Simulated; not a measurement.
# SiO2: scans of the energy surface

This session takes SiO2 and sets out to compute the harmonic modes and freeze in mode 4 at growing amplitude.

Program: an electronic-structure code. Level of theory: DFT PBE, scalar-relativistic, plane waves, PAW. These are calculated values, not measurements.

1 further run of the same task is left out (set aside as unsound or not needed). Runs told in other sessions of the task aren't counted.

### Step 1. The starting structure

Symmetry: P4_2/mnm, No. 136, tetragonal system. The conventional cell has a = 4.236 Å, b = 4.236 Å, c = 2.690 Å, α = 90.00°, β = 90.00°, γ = 90.00°. Around Si (site symmetry mmm) lie 6 O at 1.77 to 1.84 Å. O (site symmetry m2m) has 3 Si at 1.77 to 1.84 Å in its first shell of neighbours.

As a file:

```
Si O
1.0
     4.23612    0.00000    0.00000
     0.00000    4.23612    0.00000
     0.00000    0.00000    2.69048
Si O
2 4
Direct
  0.50000 0.50000 0.50000
  0.00000 0.00000 0.00000
  0.69302 0.69302 0.00000
  0.19302 0.80698 0.50000
  0.30698 0.30698 0.00000
  0.80698 0.19302 0.50000
```

It goes back to an entry of the Materials Project, which need not be the stable form.

This cell was relaxed beforehand with the same method: volume 8.05 Å³/atom, gap on the mesh 5.04 eV.

### Step 2. The reference cell

Reference values: F = -3547.0190 eV; pressure 0.00 GPa; largest force 0.000 eV/Å; gap on the mesh 5.04 eV. It was computed beforehand with the settings of the runs below.

### Step 3. Harmonic modes of this cell

The input, input.yaml:

```yaml
crystal:
  lattice:
    - [4.2361165343, 0.0, 0.0]
    - [0.0, 4.2361165343, 0.0]
    - [0.0, 0.0, 2.6904781063]
  atoms:
    - { symbol: Si, position: [0.5, 0.5, 0.5] }
    - { symbol: Si, position: [0.0, 0.0, 0.0] }
    - { symbol: O, position: [0.6930152167, 0.6930152167, 0.0] }
    - { symbol: O, position: [0.1930152167, 0.8069847833, 0.5] }
    - { symbol: O, position: [0.3069847833, 0.3069847833, 0.0] }
    - { symbol: O, position: [0.8069847833, 0.1930152167, 0.5] }
basis:
  ecutwfc: 420
kpoints:
  mp_grid: { grid: [6, 6, 8] }
hamiltonian:
  xc: pbe
scf:
  occupations: { method: gaussian, width: 0.05 }
output:
  eigenvalues: true
phonons:
  method: fd
  supercell: [1, 1, 1]
  amplitude: 0.02
  eigenvectors: true
  dielectric: false
```

On the command line:

```bash
dft run input.yaml --threads 2 --pin off --max-ram 5120MiB --backend cpu --events-out ev --progress --plain --runs-dir out
```

Output, cut to the lines that bear on the results:

```text
Warning: RAYON_NUM_THREADS=2 ignored (pool sized by the plan → 2); use --threads N
[...]
Pseudopotentials: kind: paw
Pseudopotential: Si, paw, valence charge 4, recommended cutoff 420 eV (normal), Si.paw
Pseudopotential: O, paw, valence charge 6, recommended cutoff 420 eV (normal), O.paw
Functional definition: PBE
[...]
Crystal: 6 atoms, lattice volume = 48.280 Å³
Basis set: ecut = 420 eV, 961 PW (Γ), exchange–correlation on 60×60×36 points (8 copies of the dense FFT grid, shifted against one another)
Bands: 22, of which v1, the nominal top of the filled ones, is band 16 counted from 1 (15 counted from 0)
Symmetry: 16 space group operations
k-points: 50 of 288
[...]
SCF iter   1: F=—  HF=-3547.018003 eV  |F-HF|=—  |Δ(HF+E_count)|=         —  Δρ=2.81e-3  dr2=1.22e-3  ethr=1.77e-3  ⟨swp⟩=6.0  Hψ=5999  notcnv=0  defer=1
[...]
Symmetry: 1 space group operations
[...]
SCF iter   7: F=-3547.014055 eV  HF=-3547.014055 eV  |F-HF|=1.46e-11  |Δ(HF+E_count)|=  3.64e-12  Δρ=3.39e-7  dr2=2.57e-11  ethr=1.00e-12  ⟨swp⟩=4.9  Hψ=6756  notcnv=0
[...]
SCF converged after 7 iterations
Free energy (F): -3547.018979 eV
[...]
E sigma→0 (E₀):  -3547.018979 eV
Fermi energy:    12.516917 eV
[...]
--- Forces (eV/Å), atoms counted from 1 ---
  atom   1  Si    -0.00000000     0.00000000     0.00000000
  atom   2  Si    -0.00000000    -0.00000000     0.00000000
  atom   3  O      0.00012622     0.00012622     0.00000000
  atom   4  O      0.00012622    -0.00012622     0.00000000
  atom   5  O     -0.00012622    -0.00012622     0.00000000
  atom   6  O     -0.00012622     0.00012622     0.00000000
[...]
--- Band table (eV; the first three rows and the last of 50) ---
  k-point 0: bands = ["-12.1951", "-8.7414", "-8.7414", "-8.5790", "-0.5998", "3.7823", "3.7823", "4.0761", "4.8026", "5.0516", "6.9863", "6.9863", "7.5036", "9.1476", "9.1476", "9.9969", "15.0369", "16.6239", "18.3163", "18.3163", "21.0994", "21.5304"]
[...]
--- Phonons: 4 displaced members + reference (amplitude 0.02 Å, Σ member SCF iterations 32) ---
  symmetry images taken by strict's conditions (phonons.symmetry_images: auto; settled by no image being taken that strict refuses)
  ASR residual: 1.207e-2 → 0.000e0 eV/Å²; symmetrization residual: 5.485e-3 eV/Å²
  largest component of a force at the reference: 1.3e-4 eV/Å
  ASR residual per site (eV/Å²): 1.21e-2 1.21e-2 6.32e-3 6.32e-3 6.32e-3 6.32e-3
  Γ frequencies (cm⁻¹): 0.00 0.00 0.00 221.38 369.32 426.21 426.21 532.28 532.28 558.12 558.12 571.04 628.47 718.80 722.63 796.96 796.96 904.31
  density of states and harmonic sums: on the 15×15×23 q-mesh, interpolated from the force constants of a 1×1×1 supercell (no non-analytic term)
  largest difference from the sums on the solved wave vectors: F 1.99e-1 eV, S 4.58e-4 and C_V 2.58e-4 eV/K
[...]
```

It took 7 s on 2 threads of AMD EPYC 9R45 (Zen 5), shared host; peak memory 0.54 GiB.

Wavenumbers in cm⁻¹, from the file of eigenvectors (i: imaginary; no LO–TO term): 1: 0, 2: 0, 3: 0, 4: 221, 5: 369, 6: 426, 7: 426, 8: 532, 9: 532, 10: 558, 11: 558, 12: 571, 13: 628, 14: 719, 15: 723, 16: 797, 17: 797, 18: 904. Three modes near zero are the rigid translations.

### Step 4. The scan: a frozen normal mode

Mode 4 of the phonon run on this cell, counted from the lowest, is frozen in: each atom moves by x times its row below, so x is the largest displacement.

```
atom      ux      uy     uz
 Si1   0.000   0.000  0.000
 Si2   0.000   0.000  0.000
  O3   0.707  -0.707  0.000
  O4   0.707   0.707  0.000
  O5  -0.707   0.707  0.000
  O6  -0.707  -0.707  0.000
```

### Step 5. Point x = -0.200 Å

The input, input.yaml:

```yaml
crystal:
  lattice:
    - [4.2361165343, 0.0, 0.0]
    - [0.0, 4.2361165343, 0.0]
    - [0.0, 0.0, 2.6904781063]
  atoms:
    - { symbol: Si, position: [0.5, 0.5, 0.5] }
    - { symbol: Si, position: [0.0, 0.0, 0.0] }
    - { symbol: O, position: [0.6596305458, 0.7263998876, 0.0] }
    - { symbol: O, position: [0.1596305458, 0.7736001124, 0.5] }
    - { symbol: O, position: [0.3403694542, 0.2736001124, 0.0] }
    - { symbol: O, position: [0.8403694542, 0.2263998876, 0.5] }
basis:
  ecutwfc: 420
kpoints:
  mp_grid: { grid: [6, 6, 8] }
hamiltonian:
  xc: pbe
scf:
  occupations: { method: gaussian, width: 0.05 }
output:
  forces: true
  stress: true
  eigenvalues: true
```

On the command line:

```bash
dft run input.yaml --threads 2 --pin off --max-ram 5120MiB --backend cpu --events-out ev --progress --plain --runs-dir out
```

Output, cut to the lines that bear on the results:

```text
Warning: RAYON_NUM_THREADS=2 ignored (pool sized by the plan → 2); use --threads N
[...]
Pseudopotentials: kind: paw
Pseudopotential: Si, paw, valence charge 4, recommended cutoff 420 eV (normal), Si.paw
Pseudopotential: O, paw, valence charge 6, recommended cutoff 420 eV (normal), O.paw
Functional definition: PBE
[...]
Crystal: 6 atoms, lattice volume = 48.280 Å³
Basis set: ecut = 420 eV, 961 PW (Γ), exchange–correlation on 60×60×36 points (8 copies of the dense FFT grid, shifted against one another)
Bands: 22, of which v1, the nominal top of the filled ones, is band 16 counted from 1 (15 counted from 0)
Symmetry: 8 space group operations
Space group: Pnnm (ITA 58), of the structure as read, at distance tolerance 3.6e-5 Å
k-points: 80 of 288
[...]
SCF iter   1: F=—  HF=-3546.750430 eV  |F-HF|=—  |Δ(HF+E_count)|=         —  Δρ=2.48e-3  dr2=7.80e-4  ethr=1.77e-3  ⟨swp⟩=5.9  Hψ=9535  notcnv=0  defer=1
[...]
SCF converged after 6 iterations
Free energy (F): -3546.751754 eV
[...]
E sigma→0 (E₀):  -3546.751754 eV
Fermi energy:    12.275934 eV
[...]
--- Forces (eV/Å), atoms counted from 1 ---
  atom   1  Si    -0.00000000    -0.00000000     0.00000000
  atom   2  Si     0.00000000     0.00000000     0.00000000
  atom   3  O      0.37623772    -0.69509841     0.00000000
  atom   4  O      0.37623772     0.69509841     0.00000000
  atom   5  O     -0.37623772     0.69509841     0.00000000
  atom   6  O     -0.37623772    -0.69509841     0.00000000
[...]
--- Stress (GPa, compression-positive) ---
        5.296712       0.000000       0.000000
        0.000000     -11.094454       0.000000
        0.000000       0.000000      -2.881696
  P = ⅓ Tr σ = -2.8931 GPa (-28.931 kbar)
--- Band table (eV; the first three rows and the last of 80) ---
  k-point 0: bands = ["-12.0768", "-8.8560", "-8.4767", "-8.3957", "-0.5157", "3.1175", "4.0978", "4.6418", "4.9655", "5.1450", "6.9528", "7.3263", "7.6321", "9.0979", "9.4780", "9.6784", "14.8655", "16.5982", "18.2759", "18.4231", "21.4429"]
[...]
```

Wall time 0.73 s (2 threads of AMD EPYC 9R45 (Zen 5), shared host); peak memory 0.41 GiB.

### Step 6. x = 0.150 Å

The input, input.yaml:

```yaml
crystal:
  lattice:
    - [4.2361165343, 0.0, 0.0]
    - [0.0, 4.2361165343, 0.0]
    - [0.0, 0.0, 2.6904781063]
  atoms:
    - { symbol: Si, position: [0.5, 0.5, 0.5] }
    - { symbol: Si, position: [0.0, 0.0, 0.0] }
    - { symbol: O, position: [0.7180537198, 0.6679767136, 0.0] }
    - { symbol: O, position: [0.2180537198, 0.8320232864, 0.5] }
    - { symbol: O, position: [0.2819462802, 0.3320232864, 0.0] }
    - { symbol: O, position: [0.7819462802, 0.1679767136, 0.5] }
basis:
  ecutwfc: 420
kpoints:
  mp_grid: { grid: [6, 6, 8] }
hamiltonian:
  xc: pbe
scf:
  occupations: { method: gaussian, width: 0.05 }
output:
  forces: true
  stress: true
  eigenvalues: true
```

On the command line:

```bash
dft run input.yaml --threads 2 --pin off --max-ram 5120MiB --backend cpu --events-out ev --progress --plain --runs-dir out
```

Output, cut to the lines that bear on the results:

```text
[...]
SCF converged after 6 iterations
Free energy (F): -3546.877524 eV
[...]
E sigma→0 (E₀):  -3546.877524 eV
Fermi energy:    12.374724 eV
[...]
--- Forces (eV/Å), atoms counted from 1 ---
  atom   1  Si     0.00000000     0.00000000     0.00000000
  atom   2  Si    -0.00000000     0.00000000     0.00000000
  atom   3  O     -0.44998813     0.27089704     0.00000000
  atom   4  O     -0.44998813    -0.27089704     0.00000000
  atom   5  O      0.44998813    -0.27089704     0.00000000
  atom   6  O      0.44998813     0.27089704     0.00000000
[...]
--- Stress (GPa, compression-positive) ---
       -8.069078       0.000000       0.000000
        0.000000       4.602707       0.000000
        0.000000       0.000000      -1.674858
  P = ⅓ Tr σ = -1.7137 GPa (-17.137 kbar)
--- Band table (eV; the first three rows and the last of 80) ---
  k-point 0: bands = ["-12.1279", "-8.8517", "-8.5201", "-8.5031", "-0.5525", "3.2608", "4.0877", "4.4141", "4.8947", "5.1074", "6.9298", "7.2139", "7.5765", "9.0766", "9.3724", "9.8094", "14.9400", "16.6097", "18.2791", "18.3904", "21.4801"]
[...]
```

Run time: 0.76 s. Hardware: 2 threads of AMD EPYC 9R45 (Zen 5), shared host; peak memory 0.4 GiB.

### Step 7. x = -0.100 Å

The input, input.yaml:

```yaml
crystal:
  lattice:
    - [4.2361165343, 0.0, 0.0]
    - [0.0, 4.2361165343, 0.0]
    - [0.0, 0.0, 2.6904781063]
  atoms:
    - { symbol: Si, position: [0.5, 0.5, 0.5] }
    - { symbol: Si, position: [0.0, 0.0, 0.0] }
    - { symbol: O, position: [0.6763228813, 0.7097075521, 0.0] }
    - { symbol: O, position: [0.1763228813, 0.7902924479, 0.5] }
    - { symbol: O, position: [0.3236771187, 0.2902924479, 0.0] }
    - { symbol: O, position: [0.8236771187, 0.2097075521, 0.5] }
basis:
  ecutwfc: 420
kpoints:
  mp_grid: { grid: [6, 6, 8] }
hamiltonian:
  xc: pbe
scf:
  occupations: { method: gaussian, width: 0.05 }
output:
  forces: true
  stress: true
  eigenvalues: true
```

On the command line:

```bash
dft run input.yaml --threads 2 --pin off --max-ram 5120MiB --backend cpu --events-out ev --progress --plain --runs-dir out
```

Output, cut to the lines that bear on the results:

```text
[...]
SCF converged after 6 iterations
Free energy (F): -3546.958961 eV
[...]
E sigma→0 (E₀):  -3546.958961 eV
Fermi energy:    12.452282 eV
[...]
--- Forces (eV/Å), atoms counted from 1 ---
  atom   1  Si    -0.00000000     0.00000000     0.00000000
  atom   2  Si     0.00000000     0.00000000     0.00000000
  atom   3  O      0.18060601    -0.26004240     0.00000000
  atom   4  O      0.18060601     0.26004240     0.00000000
  atom   5  O     -0.18060601     0.26004240     0.00000000
  atom   6  O     -0.18060601    -0.26004240     0.00000000
[...]
--- Stress (GPa, compression-positive) ---
        3.506591       0.000000       0.000000
        0.000000      -5.112585       0.000000
        0.000000       0.000000      -0.763514
  P = ⅓ Tr σ = -0.7898 GPa (-7.898 kbar)
--- Band table (eV; the first three rows and the last of 80) ---
  k-point 0: bands = ["-12.1651", "-8.8302", "-8.5963", "-8.5524", "-0.5788", "3.4200", "4.0811", "4.1938", "4.8437", "5.0774", "6.9285", "7.1198", "7.5362", "9.0800", "9.2822", "9.9108", "14.9937", "16.6177", "18.2872", "18.3616", "21.2788"]
[...]
```

It took 0.75 s on 2 threads of AMD EPYC 9R45 (Zen 5), shared host; peak memory 0.4 GiB.

### Step 8. Point x = 0.050 Å

The input, input.yaml:

```yaml
crystal:
  lattice:
    - [4.2361165343, 0.0, 0.0]
    - [0.0, 4.2361165343, 0.0]
    - [0.0, 0.0, 2.6904781063]
  atoms:
    - { symbol: Si, position: [0.5, 0.5, 0.5] }
    - { symbol: Si, position: [0.0, 0.0, 0.0] }
    - { symbol: O, position: [0.7013613844, 0.684669049, 0.0] }
    - { symbol: O, position: [0.2013613844, 0.815330951, 0.5] }
    - { symbol: O, position: [0.2986386156, 0.315330951, 0.0] }
    - { symbol: O, position: [0.7986386156, 0.184669049, 0.5] }
basis:
  ecutwfc: 420
kpoints:
  mp_grid: { grid: [6, 6, 8] }
hamiltonian:
  xc: pbe
scf:
  occupations: { method: gaussian, width: 0.05 }
output:
  forces: true
  stress: true
  eigenvalues: true
```

On the command line:

```bash
dft run input.yaml --threads 2 --pin off --max-ram 5120MiB --backend cpu --events-out ev --progress --plain --runs-dir out
```

Output, cut to the lines that bear on the results:

```text
Warning: RAYON_NUM_THREADS=2 ignored (pool sized by the plan → 2); use --threads N
[...]
Pseudopotentials: kind: paw
Pseudopotential: Si, paw, valence charge 4, recommended cutoff 420 eV (normal), Si.paw
Pseudopotential: O, paw, valence charge 6, recommended cutoff 420 eV (normal), O.paw
Functional definition: PBE
[...]
Crystal: 6 atoms, lattice volume = 48.280 Å³
Basis set: ecut = 420 eV, 961 PW (Γ), exchange–correlation on 60×60×36 points (8 copies of the dense FFT grid, shifted against one another)
Bands: 22, of which v1, the nominal top of the filled ones, is band 16 counted from 1 (15 counted from 0)
Symmetry: 8 space group operations
Space group: Pnnm (ITA 58), of the structure as read, at distance tolerance 3.6e-5 Å
k-points: 80 of 288
[...]
SCF iter   1: F=—  HF=-3547.003282 eV  |F-HF|=—  |Δ(HF+E_count)|=         —  Δρ=2.80e-3  dr2=1.21e-3  ethr=1.77e-3  ⟨swp⟩=5.9  Hψ=9587  notcnv=0  defer=1
[...]
SCF converged after 6 iterations
Free energy (F): -3547.004409 eV
[...]
E sigma→0 (E₀):  -3547.004409 eV
Fermi energy:    12.500546 eV
[...]
--- Forces (eV/Å), atoms counted from 1 ---
  atom   1  Si     0.00000000     0.00000000     0.00000000
  atom   2  Si    -0.00000000     0.00000000     0.00000000
  atom   3  O     -0.11389689     0.09422405     0.00000000
  atom   4  O     -0.11389689    -0.09422405     0.00000000
  atom   5  O      0.11389689    -0.09422405     0.00000000
  atom   6  O      0.11389689     0.09422405     0.00000000
[...]
--- Stress (GPa, compression-positive) ---
       -2.383468       0.000000       0.000000
        0.000000       1.976285       0.000000
        0.000000       0.000000      -0.195935
  P = ⅓ Tr σ = -0.2010 GPa (-2.010 kbar)
--- Band table (eV; the first three rows and the last of 80) ---
  k-point 0: bands = ["-12.1876", "-8.7931", "-8.6756", "-8.5723", "-0.5946", "3.5943", "3.9827", "4.0773", "4.8129", "5.0582", "6.9476", "7.0439", "7.5118", "9.1046", "9.2072", "9.9750", "15.0261", "16.6223", "18.2997", "18.3369", "21.1451"]
[...]
```

Wall time 0.75 s (2 threads of AMD EPYC 9R45 (Zen 5), shared host); peak memory 0.41 GiB.

### Step 9. At x = 0.175 Å

The input, input.yaml:

```yaml
crystal:
  lattice:
    - [4.2361165343, 0.0, 0.0]
    - [0.0, 4.2361165343, 0.0]
    - [0.0, 0.0, 2.6904781063]
  atoms:
    - { symbol: Si, position: [0.5, 0.5, 0.5] }
    - { symbol: Si, position: [0.0, 0.0, 0.0] }
    - { symbol: O, position: [0.7222268037, 0.6638036297, 0.0] }
    - { symbol: O, position: [0.2222268037, 0.8361963703, 0.5] }
    - { symbol: O, position: [0.2777731963, 0.3361963703, 0.0] }
    - { symbol: O, position: [0.7777731963, 0.1638036297, 0.5] }
basis:
  ecutwfc: 420
kpoints:
  mp_grid: { grid: [6, 6, 8] }
hamiltonian:
  xc: pbe
scf:
  occupations: { method: gaussian, width: 0.05 }
output:
  forces: true
  stress: true
  eigenvalues: true
```

On the command line:

```bash
dft run input.yaml --threads 2 --pin off --max-ram 5120MiB --backend cpu --events-out ev --progress --plain --runs-dir out
```

Output, cut to the lines that bear on the results:

```text
[...]
SCF converged after 6 iterations
Free energy (F): -3546.820826 eV
[...]
E sigma→0 (E₀):  -3546.820826 eV
Fermi energy:    12.326180 eV
[...]
--- Forces (eV/Å), atoms counted from 1 ---
  atom   1  Si    -0.00000000     0.00000000     0.00000000
  atom   2  Si     0.00000000     0.00000000     0.00000000
  atom   3  O     -0.56492968     0.32100819     0.00000000
  atom   4  O     -0.56492968    -0.32100819     0.00000000
  atom   5  O      0.56492968    -0.32100819     0.00000000
  atom   6  O      0.56492968     0.32100819     0.00000000
[...]
--- Stress (GPa, compression-positive) ---
       -9.585178       0.000000       0.000000
        0.000000       4.997047       0.000000
        0.000000       0.000000      -2.244910
  P = ⅓ Tr σ = -2.2777 GPa (-22.777 kbar)
--- Band table (eV; the first three rows and the last of 80) ---
  k-point 0: bands = ["-12.1041", "-8.8560", "-8.4997", "-8.4513", "-0.5354", "3.1871", "4.0923", "4.5271", "4.9277", "5.1255", "6.9385", "7.2678", "7.6025", "9.0839", "9.4232", "9.7471", "14.9053", "16.6044", "18.2769", "18.4063", "21.4627"]
[...]
```

It took 0.74 s on 2 threads of AMD EPYC 9R45 (Zen 5), shared host; peak memory 0.41 GiB.

### Step 10. At x = 0.125 Å

The input, input.yaml:

```yaml
crystal:
  lattice:
    - [4.2361165343, 0.0, 0.0]
    - [0.0, 4.2361165343, 0.0]
    - [0.0, 0.0, 2.6904781063]
  atoms:
    - { symbol: Si, position: [0.5, 0.5, 0.5] }
    - { symbol: Si, position: [0.0, 0.0, 0.0] }
    - { symbol: O, position: [0.713880636, 0.6721497974, 0.0] }
    - { symbol: O, position: [0.213880636, 0.8278502026, 0.5] }
    - { symbol: O, position: [0.286119364, 0.3278502026, 0.0] }
    - { symbol: O, position: [0.786119364, 0.1721497974, 0.5] }
basis:
  ecutwfc: 420
kpoints:
  mp_grid: { grid: [6, 6, 8] }
hamiltonian:
  xc: pbe
scf:
  occupations: { method: gaussian, width: 0.05 }
output:
  forces: true
  stress: true
  eigenvalues: true
```

On the command line:

```bash
dft run input.yaml --threads 2 --pin off --max-ram 5120MiB --backend cpu --events-out ev --progress --plain --runs-dir out
```

Output, cut to the lines that bear on the results:

```text
Warning: RAYON_NUM_THREADS=2 ignored (pool sized by the plan → 2); use --threads N
[...]
Pseudopotentials: kind: paw
Pseudopotential: Si, paw, valence charge 4, recommended cutoff 420 eV (normal), Si.paw
Pseudopotential: O, paw, valence charge 6, recommended cutoff 420 eV (normal), O.paw
Functional definition: PBE
[...]
Crystal: 6 atoms, lattice volume = 48.280 Å³
Basis set: ecut = 420 eV, 961 PW (Γ), exchange–correlation on 60×60×36 points (8 copies of the dense FFT grid, shifted against one another)
Bands: 22, of which v1, the nominal top of the filled ones, is band 16 counted from 1 (15 counted from 0)
Symmetry: 8 space group operations
Space group: Pnnm (ITA 58), of the structure as read, at distance tolerance 3.6e-5 Å
k-points: 80 of 288
[...]
SCF iter   1: F=—  HF=-3546.921925 eV  |F-HF|=—  |Δ(HF+E_count)|=         —  Δρ=2.66e-3  dr2=1.01e-3  ethr=1.77e-3  ⟨swp⟩=5.9  Hψ=9597  notcnv=0
[...]
SCF converged after 6 iterations
Free energy (F): -3546.923188 eV
[...]
E sigma→0 (E₀):  -3546.923188 eV
Fermi energy:    12.416940 eV
[...]
--- Forces (eV/Å), atoms counted from 1 ---
  atom   1  Si     0.00000000     0.00000000     0.00000000
  atom   2  Si     0.00000000    -0.00000000     0.00000000
  atom   3  O     -0.34882735     0.22455937     0.00000000
  atom   4  O     -0.34882735    -0.22455937     0.00000000
  atom   5  O      0.34882735    -0.22455937     0.00000000
  atom   6  O      0.34882735     0.22455937     0.00000000
[...]
--- Stress (GPa, compression-positive) ---
       -6.571140       0.000000       0.000000
        0.000000       4.107435       0.000000
        0.000000       0.000000      -1.178872
  P = ⅓ Tr σ = -1.2142 GPa (-12.142 kbar)
--- Band table (eV; the first three rows and the last of 80) ---
  k-point 0: bands = ["-12.1483", "-8.8430", "-8.5515", "-8.5378", "-0.5670", "3.3384", "4.0840", "4.3029", "4.8667", "5.0912", "6.9265", "7.1646", "7.5544", "9.0755", "9.3254", "9.8644", "14.9695", "16.6141", "18.2826", "18.3755", "21.3757"]
[...]
```

It took 0.74 s on 2 threads of AMD EPYC 9R45 (Zen 5), shared host; peak memory 0.41 GiB.

(Part 1 of 2 ends here.)
